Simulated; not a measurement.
# TiAl₂: energy over volume and cell shape, part 2 of 4

Aim: map the energy of TiAl₂ (Cmmm, No. 65; 6 atoms in the cell) over two coordinates, and find its wells, ridges and stiffness.

DFT LDA, scalar-relativistic, plane waves, PAW. The steps go on from the part before.

### Step 4. Full relaxation

Input file input.yaml:

```yaml
crystal:
  lattice:
    - [1.9288347998, -5.9687512775, 0.0]
    - [1.9288347998, 5.9687512775, 0.0]
    - [0.0, 0.0, 3.9324258667]
  atoms:
    - { symbol: Ti, position: [0.6564681175, 0.3435318825, 0.0] }
    - { symbol: Ti, position: [0.3435318825, 0.6564681175, 0.0] }
    - { symbol: Al, position: [0.0, 0.0, 0.0] }
    - { symbol: Al, position: [0.8270474071, 0.1729525929, 0.5] }
    - { symbol: Al, position: [0.1729525929, 0.8270474071, 0.5] }
    - { symbol: Al, position: [0.5, 0.5, 0.5] }
basis:
  ecutwfc: 520.0
kpoints:
  mp_grid: { grid: [10, 10, 10] }
hamiltonian:
  xc: lda
  pseudopotentials: { kind: paw, paw: { folder: soft_1 } }
scf:
  occupations: { method: gaussian, width: 0.1 }
output:
  forces: true
  stress: true
  eigenvalues: true
relax:
  adjacent_minimum: "off"
  f_tol: 0.005
  max_steps: 80
  cell: { stress_tol: 0.05 }
```

Started as:

```
dft run input.yaml --threads 4 --pin off --max-ram 8192MiB --backend cpu --events-out ev --progress --plain --runs-dir out
```

The log of the run:

```text
Warning: <dir> the record states the generating functional pbe (its physics header spells it `PBE`), which answers neither for hamiltonian.xc's functional nor for the lda family's — results may be inconsistent (PPs are generated against a specific XC)
Warning: <dir> the record states the generating functional pbe (its physics header spells it `PBE`), which answers neither for hamiltonian.xc's functional nor for the lda family's — results may be inconsistent (PPs are generated against a specific XC)
Warning: RAYON_NUM_THREADS=4 ignored (pool sized by the plan → 4); use --threads N
[... 7 set-up lines as earlier in the session ...]
Crystal: 6 atoms, lattice volume = 90.546 Å³
Basis set: ecut = 520 eV, 2455 PW (Γ)
Bands: 24, of which v1, the nominal top of the filled ones, is band 18 counted from 1 (17 counted from 0)
[... 1 set-up line as earlier in the session ...]
Space group: Cmmm (ITA 65), of the structure as read, at distance tolerance 4.5e-5 Å
k-points: 186 of 1000
[... 10 set-up lines as earlier in the session ...]
SCF iter   1: F=—  HF=-6955.565559 eV  |F-HF|=—  |Δ(HF+E_count)|=         —  Δρ=3.46e-2  dr2=1.51e0  ethr=3.10e-3  ⟨swp⟩=6.0  Hψ=20268  notcnv=0
preconditioner: auto → Kerker (q_TF=auto, 2.340 Å⁻¹)  [metal: Δε(μ)=0.007 eV  Ē_g=4.930 eV  σ=0.100 eV  W_gap=0.04  n_scr=18 (ndim 8)  ℏωp=17.5 eV  f_vac=0.000  D(μ)=2.22/eV (n_scr^D=12)]
SCF iter   2: F=—  HF=-6955.118986 eV  |F-HF|=—  |Δ(HF+E_count)|=   4.47e-1  Δρ=2.03e-2  dr2=6.76e-1  ethr=3.10e-3  ⟨swp⟩=2.0  Hψ=6812  notcnv=0  defer=209
SCF iter   3: F=—  HF=-6954.841128 eV  |F-HF|=—  |Δ(HF+E_count)|=   2.78e-1  Δρ=3.69e-3  dr2=1.42e-2  ethr=1.88e-3  ⟨swp⟩=2.1  Hψ=6880  notcnv=0  defer=210
SCF iter   4: F=—  HF=-6954.835410 eV  |F-HF|=—  |Δ(HF+E_count)|=   5.72e-3  Δρ=1.02e-3  dr2=5.99e-4  ethr=3.95e-5  ⟨swp⟩=2.2  Hψ=8182  notcnv=0  defer=206
SCF iter   5: F=—  HF=-6954.835234 eV  |F-HF|=—  |Δ(HF+E_count)|=   1.76e-4  Δρ=2.05e-4  dr2=4.48e-5  ethr=1.66e-6  ⟨swp⟩=2.4  Hψ=6080  notcnv=0  defer=206
SCF iter   6: F=—  HF=-6954.835203 eV  |F-HF|=—  |Δ(HF+E_count)|=   3.08e-5  Δρ=3.13e-5  dr2=6.91e-7  ethr=1.24e-7  ⟨swp⟩=2.1  Hψ=5635  notcnv=0  defer=204
SCF iter   7: F=-6954.835203 eV  HF=-6954.835203 eV  |F-HF|=3.20e-8  |Δ(HF+E_count)|=   9.66e-8  Δρ=6.89e-6  dr2=4.21e-8  ethr=2.78e-10  ⟨swp⟩=9.0  Hψ=19901  notcnv=0
SCF 1 converged in 7 iterations: F = -6954.835203 eV  dr2 = 4.21e-8
relax step   1: F+E_penalty+E_count = -6954.83520336 eV  Δ(F+E_penalty+E_count) = +0.000e0 eV  max|allowed force component| = 5.053e-2 eV/Å  Δτ_max = 0.0000 Å  P = +0.213 GPa  Ω = 90.546 Å³  (7 SCF iters, dr2 threshold 1.00e-7 eV, accepted)
Crystal: 6 atoms, lattice volume = 90.826 Å³
Basis set: ecut = 520 eV, 2463 PW (Γ)
[... 2 set-up lines as earlier in the session ...]
iter 1 solved again at ethr=7.04e-6 eV; its pass at ethr=3.10e-3 eV (dr2=2.53e-3 eV) is discarded
SCF iter   1: F=—  HF=-6954.836005 eV  |F-HF|=—  |Δ(HF+E_count)|=         —  Δρ=1.02e-3  dr2=2.53e-3  ethr=7.04e-6  ⟨swp⟩=1.0  Hψ=20998  notcnv=0
preconditioner: auto → Kerker (q_TF=auto, 2.338 Å⁻¹)  [metal: Δε(μ)=0.005 eV  Ē_g=4.862 eV  σ=0.100 eV  W_gap=0.03  n_scr=18 (ndim 8)  ℏωp=17.4 eV  f_vac=0.000  D(μ)=2.62/eV (n_scr^D=18)]
SCF iter   2: F=—  HF=-6954.835666 eV  |F-HF|=—  |Δ(HF+E_count)|=   3.39e-4  Δρ=5.39e-4  dr2=9.56e-4  ethr=7.02e-6  ⟨swp⟩=1.0  Hψ=4468  notcnv=0
SCF iter   3: F=—  HF=-6954.835460 eV  |F-HF|=—  |Δ(HF+E_count)|=   2.06e-4  Δρ=7.07e-5  dr2=1.25e-5  ethr=2.66e-6  ⟨swp⟩=2.0  Hψ=5775  notcnv=0
SCF iter   4: F=—  HF=-6954.835440 eV  |F-HF|=—  |Δ(HF+E_count)|=   2.02e-5  Δρ=2.73e-5  dr2=6.24e-7  ethr=3.47e-8  ⟨swp⟩=2.0  Hψ=6129  notcnv=0
iter 5 did not close the SCF: its close was put off for the readings that it lacked (scf_convergence_deferred on its scf_iter line)
SCF iter   5: F=-6954.835440 eV  HF=-6954.835440 eV  |F-HF|=4.17e-8  |Δ(HF+E_count)|=   1.56e-7  Δρ=6.94e-6  dr2=5.43e-8  ethr=1.73e-9  ⟨swp⟩=2.2  Hψ=6009  notcnv=0
SCF iter   6: F=-6954.835440 eV  HF=-6954.835440 eV  |F-HF|=1.39e-9  |Δ(HF+E_count)|=   1.33e-8  Δρ=1.60e-6  dr2=2.52e-9  ethr=1.51e-10  ⟨swp⟩=2.0  Hψ=13466  notcnv=0
SCF 2 converged in 6 iterations: F = -6954.835440 eV  dr2 = 2.52e-9
relax step   2: F+E_penalty+E_count = -6954.83543984 eV  Δ(F+E_penalty+E_count) = -2.365e-4 eV  max|allowed force component| = 3.323e-2 eV/Å  Δτ_max = 0.0078 Å  P = -0.139 GPa  Ω = 90.826 Å³  energy of the carried Pulay correction = -2.258e-5 eV  (6 SCF iters, dr2 threshold 2.50e-7 eV, accepted)
Crystal: 6 atoms, lattice volume = 90.719 Å³
Basis set: ecut = 520 eV, 2459 PW (Γ)
iter 1 solved again at ethr=1.03e-6 eV; its pass at ethr=3.10e-3 eV (dr2=3.70e-4 eV) is discarded
SCF iter   1: F=—  HF=-6954.835694 eV  |F-HF|=—  |Δ(HF+E_count)|=         —  Δρ=3.82e-4  dr2=3.70e-4  ethr=1.03e-6  ⟨swp⟩=1.0  Hψ=20606  notcnv=0
preconditioner: auto → Kerker (q_TF=auto, 2.339 Å⁻¹)  [metal: Δε(μ)=0.016 eV  Ē_g=4.863 eV  σ=0.100 eV  W_gap=0.09  n_scr=18 (ndim 8)  ℏωp=17.4 eV  f_vac=0.000  D(μ)=2.63/eV (n_scr^D=18)]
SCF iter   2: F=—  HF=-6954.835648 eV  |F-HF|=—  |Δ(HF+E_count)|=   4.62e-5  Δρ=2.02e-4  dr2=1.39e-4  ethr=1.03e-6  ⟨swp⟩=1.0  Hψ=4468  notcnv=0
SCF iter   3: F=—  HF=-6954.835619 eV  |F-HF|=—  |Δ(HF+E_count)|=   2.91e-5  Δρ=2.62e-5  dr2=1.78e-6  ethr=3.85e-7  ⟨swp⟩=2.0  Hψ=5770  notcnv=0
SCF iter   4: F=—  HF=-6954.835597 eV  |F-HF|=—  |Δ(HF+E_count)|=   2.14e-5  Δρ=1.01e-5  dr2=8.69e-8  ethr=4.93e-9  ⟨swp⟩=2.0  Hψ=6120  notcnv=0
iter 5 did not close the SCF: its close was put off for the readings that it lacked (scf_convergence_deferred on its scf_iter line)
SCF iter   5: F=-6954.835597 eV  HF=-6954.835597 eV  |F-HF|=5.79e-9  |Δ(HF+E_count)|=   2.24e-8  Δρ=2.51e-6  dr2=7.40e-9  ethr=2.41e-10  ⟨swp⟩=2.1  Hψ=5967  notcnv=0
SCF iter   6: F=-6954.835597 eV  HF=-6954.835597 eV  |F-HF|=1.88e-10  |Δ(HF+E_count)|=   1.84e-9  Δρ=5.92e-7  dr2=3.42e-10  ethr=2.05e-11  ⟨swp⟩=1.7  Hψ=12808  notcnv=0
SCF 3 converged in 6 iterations: F = -6954.835597 eV  dr2 = 3.42e-10
relax step   3: F+E_penalty+E_count = -6954.83559715 eV  Δ(F+E_penalty+E_count) = -1.573e-4 eV  max|allowed force component| = 1.323e-3 eV/Å  Δτ_max = 0.0029 Å  P = -0.006 GPa  Ω = 90.719 Å³  energy of the carried Pulay correction = -1.396e-5 eV  (6 SCF iters, dr2 threshold 6.90e-8 eV, accepted)
[... 1 set-up line as earlier in the session ...]
iter 1 solved again at ethr=8.92e-8 eV; its pass at ethr=3.10e-3 eV (dr2=3.21e-5 eV) is discarded
SCF iter   1: F=—  HF=-6954.835634 eV  |F-HF|=—  |Δ(HF+E_count)|=         —  Δρ=8.68e-6  dr2=1.64e-9  ethr=8.92e-8  ⟨swp⟩=3.0  Hψ=32052  notcnv=0
eigensolver tolerance schedule: the retry pair's looser diagonalisation over-reported the residual by 19555.97 of it (diagonalisation noise at 1.29 of the residual, at the tolerance the schedule requests for it); recorded, not acted on — ethr = c·dr2/N_el stays at c = 1.0e-1
preconditioner: auto → Kerker (q_TF=auto, 2.339 Å⁻¹)  [metal: Δε(μ)=0.016 eV  Ē_g=4.864 eV  σ=0.100 eV  W_gap=0.09  n_scr=18 (ndim 8)  ℏωp=17.4 eV  f_vac=0.000  D(μ)=2.63/eV (n_scr^D=18)]
SCF iter   2: F=—  HF=-6954.835612 eV  |F-HF|=—  |Δ(HF+E_count)|=   2.26e-5  Δρ=4.39e-6  dr2=4.58e-10  ethr=4.56e-12  ⟨swp⟩=2.7  Hψ=8166  notcnv=0
iter 3 did not close the SCF: its close was put off for the readings that it lacked (scf_convergence_deferred on its scf_iter line)
SCF iter   3: F=-6954.835612 eV  HF=-6954.835612 eV  |F-HF|=4.55e-12  |Δ(HF+E_count)|=   1.02e-8  Δρ=1.19e-7  dr2=1.23e-11  ethr=1.27e-12  ⟨swp⟩=1.0  Hψ=4464  notcnv=0
iter 4 did not close the SCF: its close was put off for the readings that it lacked (scf_convergence_deferred on its scf_iter line)
SCF iter   4: F=-6954.835612 eV  HF=-6954.835612 eV  |F-HF|=1.82e-12  |Δ(HF+E_count)|=  3.64e-12  Δρ=7.52e-8  dr2=2.71e-12  ethr=1.00e-12  ⟨swp⟩=1.0  Hψ=4464  notcnv=0
iter 5 did not close the SCF: its close was put off for the readings that it lacked (scf_convergence_deferred on its scf_iter line)
SCF iter   5: F=-6954.835612 eV  HF=-6954.835612 eV  |F-HF|=0.00e0  |Δ(HF+E_count)|=  2.73e-12  Δρ=7.20e-9  dr2=3.05e-14  ethr=1.00e-12  ⟨swp⟩=1.0  Hψ=4464  notcnv=0
iter 6 did not close the SCF: its close was put off for the readings that it lacked (scf_convergence_deferred on its scf_iter line)
SCF iter   6: F=-6954.835612 eV  HF=-6954.835612 eV  |F-HF|=1.82e-12  |Δ(HF+E_count)|=    0.00e0  Δρ=2.42e-9  dr2=6.45e-15  ethr=1.00e-12  ⟨swp⟩=1.0  Hψ=4464  notcnv=0
SCF iter   7: F=-6954.835612 eV  HF=-6954.835612 eV  |F-HF|=9.09e-13  |Δ(HF+E_count)|=  9.09e-13  Δρ=7.29e-10  dr2=4.38e-16  ethr=1.00e-12  ⟨swp⟩=1.0  Hψ=9672  notcnv=0
SCF 4 converged in 7 iterations: F = -6954.835612 eV  dr2 = 4.38e-16
relax step   4: F+E_penalty+E_count = -6954.83561183 eV  Δ(F+E_penalty+E_count) = -1.468e-5 eV  max|allowed force component| = 1.332e-3 eV/Å  Δτ_max = 0.0000 Å  P = -0.006 GPa  Ω = 90.719 Å³  stress off target by 1.41e-2 GPa  SCF on the basis re-selected at this cell (its energy is not comparable with the rows above)  (7 SCF iters)
basis re-selected at this cell: Δ(F+E_penalty+E_count) = -1.468e-5 eV, ΔP = -0.000 GPa vs the last step (what re-selecting the basis moved, of the pressure what is left beyond the Pulay correction that the steps carried, after the strain that the cell walked since its last selection, with what the two solves' SCF thresholds leave and, on support functions, any second-order correction that the steps lacked; it is no measure of the basis error at this ecutwfc). This SCF's stress stands 1.41e-2 GPa from its target on what of the cell is left free (relax.cell.stress_tol is 5.00e-2 GPa) and its largest allowed force component is 1.33e-3 eV/Å (relax.f_tol is 5.00e-3 eV/Å): within both
SCF converged after 7 iterations
Free energy (F): -6954.835612 eV
Harris-Foulkes:  -6954.835612 eV  (|F-HF|=9.09e-13)
Internal energy: -6954.822464 eV  (E = F + TS)
E sigma→0 (E₀):  -6954.829038 eV
Entropy (-TS):   -0.013148 eV (-2.191 meV/atom)
Fermi energy:    10.613399 eV
--- Per-component energies (eV) ---
  E_band       = -302.265944
  E_kinetic    = 660.409567
  E_local      = -2422.458398  (includes V_loc(G=0)·N_el)
  E_nonlocal   = 176.097151
  E_hartree    = 1031.540770
  E_xc         = -383.680236
  E_vxc        = -412.864989  (∫ρ·V_xc dr)
  E_paw        = -3770.443080  (= ΣΔE_a)
  E_vpaw       = -366.530769  (= ΣTr[D̂ρ^β])
  E_aug_tail   = -0.000046  (compensation charges beyond the density's cutoff)
  E_ewald      = -2247.162961
  E_core_change = 0.874768  (= ΣΔE_core)
  E_smearing   = -0.013148  (= −TS)
  E_closure    = -0.000000  (closes the sum)
  Σ components = -6954.835612   (vs F -6954.835612, Δ=0.00e0)
--- Forces (eV/Å), atoms counted from 1 ---
  atom   1  Ti     0.00000000    -0.00040766     0.00000000
  atom   2  Ti    -0.00000000     0.00040766     0.00000000
  atom   3  Al     0.00000000     0.00000000     0.00000000
  atom   4  Al     0.00000000     0.00133173     0.00000000
  atom   5  Al    -0.00000000    -0.00133173     0.00000000
  atom   6  Al    -0.00000000     0.00000000     0.00000000
  max |Σ_I F_I| component: 1.58e-30 eV/Å
--- Stress (GPa, compression-positive) ---
        0.000199      -0.000000       0.000000
       -0.000000      -0.003465       0.000000
        0.000000       0.000000      -0.014073
  P = ⅓ Tr σ = -0.0058 GPa (-0.058 kbar)
--- Band table (eV; the first three rows and the last of 186) ---
  k-point 0: bands = ["-45.3762", "-45.3405", "-22.0550", "-22.0307", "-22.0164", "-22.0032", "-21.8924", "-21.8448", "0.3978", "4.5004", "4.5767", "8.3443", "8.7531", "8.8262", "8.9996", "9.9273", "10.0793", "10.0981", "10.9865", "11.2063", "11.5319", "11.6323", "11.6910", "13.7120"]
  k-point 1: bands = ["-45.3761", "-45.3404", "-22.0573", "-22.0304", "-22.0183", "-22.0030", "-21.8923", "-21.8447", "0.4968", "4.5460", "4.6686", "7.5080", "8.8153", "9.0196", "9.0465", "9.9039", "9.9663", "10.4276", "10.7202", "11.0880", "11.5166", "11.7384", "12.0522", "13.8602"]
  k-point 2: bands = ["-45.3758", "-45.3402", "-22.0636", "-22.0297", "-22.0233", "-22.0026", "-21.8919", "-21.8444", "0.7901", "4.6631", "4.9388", "6.3367", "8.6846", "8.8766", "9.1818", "9.6449", "10.0455", "10.6028", "10.9241", "10.9396", "11.2364", "11.8318", "12.9050", "13.5327"]
  k-point 185: bands = ["-45.3742", "-45.3406", "-22.0773", "-22.0390", "-22.0080", "-22.0030", "-21.8895", "-21.8637", "2.8867", "3.5576", "3.8297", "5.7288", "8.3940", "8.4475", "8.5909", "9.7494", "10.6727", "11.4668", "11.5888", "12.0069", "12.1387", "12.4234", "12.4466", "12.8985"]
--- Relaxed structure (3 steps of the walk, 3 accepted, 1 SCFs on fresh bases) ---
  F+E_penalty+E_count = -6954.83561183 eV   max|allowed force component| = 1.332e-3 eV/Å   (the final SCF, on the basis selected at the relaxed cell)
  cell:  # Å, volume = 90.7191 Å³
    - [1.9317466237075642, -5.973168089148785, -3.5745093847211857e-34]
    - [1.9317466237075642, 5.973168089148785, 2.6544036987223347e-35]
    - [-3.3731941662491743e-34, 1.2649478123434404e-34, 3.9310971572002757]
  atoms:
    - { symbol: Ti, position: [0.6560576955263452, 0.3439423044736546, 0.0] }
    - { symbol: Ti, position: [0.3439423044736546, 0.6560576955263452, -5.345529420184391e-51] }
    - { symbol: Al, position: [2.876067974619529e-20, -2.876067974619528e-20, 0.0] }
    - { symbol: Al, position: [0.8269820960514327, 0.17301790394856714, 0.49999999999999994] }
    - { symbol: Al, position: [0.17301790394856714, 0.8269820960514327, 0.49999999999999994] }
    - { symbol: Al, position: [0.49999999999999994, 0.49999999999999994, 0.49999999999999994] }
```

Wall time 35 s (4 threads of Arm Neoverse V1, shared host); peak memory 0.75 GiB.

Relaxation path:

```
step  energy from step 1 (eV/cell)  largest force component (eV/Å)  pressure (GPa)  volume (Å³)
   1                        0.0000                          0.0505            0.21        90.55
   2                       -0.0002                          0.0332           -0.14        90.83
   3                       -0.0004                          0.0013           -0.01        90.72
   4                       -0.0004                          0.0013           -0.01        90.72
```

Step 1 is the start. Step 4 repeats the geometry before it on a plane-wave basis chosen anew for that cell, so its energy need not be comparable with the rows above.

Lengths and angles in the start's conventional setting:

|  | before | after | change |
| --- | --- | --- | --- |
| a (Å) | 3.858 | 3.863 | +0.2 % |
| b (Å) | 11.938 | 11.946 | +0.1 % |
| c (Å) | 3.932 | 3.931 | 0.0 % |
| volume (Å³/atom) | 15.09 | 15.12 | +0.2 % |
| shortest distance (Å) | 2.665 | 2.667 | +0.1 % |
| space group (0.01 Å) | Cmmm | Cmmm | same |

The run keeps the 8 symmetry operations of the start, so it could not have lowered the symmetry.

### Step 5. Reference cell

Input file input.yaml:

```yaml
crystal:
  lattice:
    - [1.9317466237, -5.9731680891, 0.0]
    - [1.9317466237, 5.9731680891, 0.0]
    - [0.0, 0.0, 3.9310971572]
  atoms:
    - { symbol: Ti, position: [0.6560576955, 0.3439423045, 0.0] }
    - { symbol: Ti, position: [0.3439423045, 0.6560576955, 0.0] }
    - { symbol: Al, position: [0.0, 0.0, 0.0] }
    - { symbol: Al, position: [0.8269820961, 0.1730179039, 0.5] }
    - { symbol: Al, position: [0.1730179039, 0.8269820961, 0.5] }
    - { symbol: Al, position: [0.5, 0.5, 0.5] }
basis:
  ecutwfc: 520.0
kpoints:
  mp_grid: { grid: [12, 12, 12] }
hamiltonian:
  xc: lda
  pseudopotentials: { kind: paw, paw: { folder: soft_1 } }
scf:
  occupations: { method: gaussian, width: 0.15 }
output:
  forces: true
  stress: true
  eigenvalues: true
  write_density: true
  write_potential: true
  elf: true
  volumetric_format: npy
```

Started as:

```
dft run input.yaml --threads 4 --pin off --max-ram 8192MiB --backend cpu --events-out ev --progress --plain --runs-dir out
```

The log of the run (excerpt; [...] marks lines left out):

```text
Warning: <dir> the record states the generating functional pbe (its physics header spells it `PBE`), which answers neither for hamiltonian.xc's functional nor for the lda family's — results may be inconsistent (PPs are generated against a specific XC)
[...]
Warning: RAYON_NUM_THREADS=4 ignored (pool sized by the plan → 4); use --threads N
[...]
[... 4 set-up lines as earlier in the session ...]
[...]
  atom   1  Ti     0.00000000    -0.00850706     0.00000000
  atom   2  Ti     0.00000000     0.00850706     0.00000000
  atom   3  Al     0.00000000     0.00000000     0.00000000
  atom   4  Al     0.00000000    -0.00870954     0.00000000
  atom   5  Al     0.00000000     0.00870954     0.00000000
  atom   6  Al     0.00000000     0.00000000     0.00000000
[...]
--- Stress (GPa, compression-positive) ---
        0.045242       0.000000       0.000000
        0.000000       0.032965       0.000000
        0.000000       0.000000      -0.080318
  P = ⅓ Tr σ = -0.0007 GPa (-0.007 kbar)
--- Band table (eV; the first three rows and the last of 301) ---
[... band rows left out ...]
[...]
```

Run time: 18 s. Hardware: 4 threads of Arm Neoverse V1, shared host; peak memory 0.91 GiB.

Axes a, b and c in the maps are those of this run's conventional cell (a, b, c = 3.863, 11.946, 3.931 Å).

Density in a lattice plane of the grid's cell (edges 11.95 and 3.93 Å, at 0.000 of the third edge), which holds Ti and Al.

Values in e/Å³, 6 rows by 12 columns:
```
 0.14  0.23  0.20  0.21  2.51  0.30  0.22  0.30  2.51  0.21  0.20  0.23
 0.15  0.20  0.17  0.22  0.17  0.23  0.18  0.23  0.17  0.22  0.17  0.20
 0.10  0.18  0.05  0.21  0.15  0.24  0.05  0.24  0.15  0.21  0.05  0.18
 0.15  0.20  0.17  0.22  0.17  0.23  0.18  0.23  0.17  0.22  0.17  0.20
 0.14  0.23  0.20  0.21  2.51  0.30  0.22  0.30  2.51  0.21  0.20  0.23
 0.05  0.23  0.15  0.23 11.70  0.63  0.17  0.63 11.70  0.23  0.15  0.23
```
Columns run along the first of these edges and rows up along the second, over one cell in 12 and 6 even steps from the bottom left corner. Atoms in the plane (fractional): Ti at (0.34, 0.00), Ti at (0.66, 0.00), Al at (0.00, 0.00), Al at (0.17, 0.50), Al at (0.83, 0.50), Al at (0.50, 0.50).

ELF in the same plane.

Ten even steps from '0' (0.06) to '9' (0.97):
```
046666225404640452266664
235524520254245202542553
013070443560906534407031
235524520254245202542553
046666225404640452266664
906543055621312655034560
```
Columns run along the first of these edges and rows up along the second, over one cell in 24 and 6 even steps from the bottom left corner. Atoms in the plane (fractional): Ti at (0.34, 0.00), Ti at (0.66, 0.00), Al at (0.00, 0.00), Al at (0.17, 0.50), Al at (0.83, 0.50), Al at (0.50, 0.50).

Both are smooth fields of the valence electrons: close to the nuclei they are not physical.

Outside the cores ELF peaks at 0.74 on the Al–Al line, 1.1 Å from Al; 0.71 beside Al, off the lines to its neighbours, 1.1 Å from Al.

### Step 6. Setting up the map

The energy is mapped over volume and the cell's shape.

- volume per atom: 7 values from 13.30 to 16.93 Å³
- stretch along c over the lengths across it, relative to the relaxed cell: 7 values from 0.923 to 1.083

Nothing else is relaxed (fractional coordinates fixed). Energies count from the relaxed crystal. Points are written as (first, second).

Of the runs on the grid, 8 are shown in the steps below; the others differ only in the two coordinates.

### Step 7. Point (15.72 Å³, 0.974)

input.yaml, as its differences from that of step 5:

```diff
@@ -2,5 +2,5 @@
   lattice:
-    - [1.9317466237, -5.9731680891, 0.0]
-    - [1.9317466237, 5.9731680891, 0.0]
-    - [0.0, 0.0, 3.9310971572]
+    - [1.9747148154, -6.106030354, 0.0]
+    - [1.9747148154, 6.106030354, 0.0]
+    - [0.0, 0.0, 3.9124478829]
   atoms:
@@ -25,5 +25 @@
   eigenvalues: true
-  write_density: true
-  write_potential: true
-  elf: true
-  volumetric_format: npy
```

Started as:

```
dft run input.yaml --threads 4 --pin off --max-ram 8192MiB --backend cpu --events-out ev --progress --plain --runs-dir out
```

The log of the run (excerpt; [...] marks lines left out):

```text
Warning: <dir> the record states the generating functional pbe (its physics header spells it `PBE`), which answers neither for hamiltonian.xc's functional nor for the lda family's — results may be inconsistent (PPs are generated against a specific XC)
[...]
Warning: RAYON_NUM_THREADS=4 ignored (pool sized by the plan → 4); use --threads N
[...]
[... 4 set-up lines as earlier in the session ...]
[...]
  atom   1  Ti     0.00000000     0.09796547     0.00000000
  atom   2  Ti     0.00000000    -0.09796547     0.00000000
  atom   3  Al     0.00000000     0.00000000     0.00000000
  atom   4  Al     0.00000000     0.06441107     0.00000000
  atom   5  Al     0.00000000    -0.06441107     0.00000000
  atom   6  Al     0.00000000     0.00000000     0.00000000
[...]
--- Stress (GPa, compression-positive) ---
       -5.472761       0.000000       0.000000
        0.000000      -5.701142       0.000000
        0.000000       0.000000      -2.168504
  P = ⅓ Tr σ = -4.4475 GPa (-44.475 kbar)
--- Band table (eV; the first three rows and the last of 301) ---
[... band rows left out ...]
[...]
```

Run time: 14 s. Hardware: 4 threads of Arm Neoverse V1, shared host; peak memory 0.92 GiB.

That is 12 meV/atom from the zero.

[end of part 2 of 4]
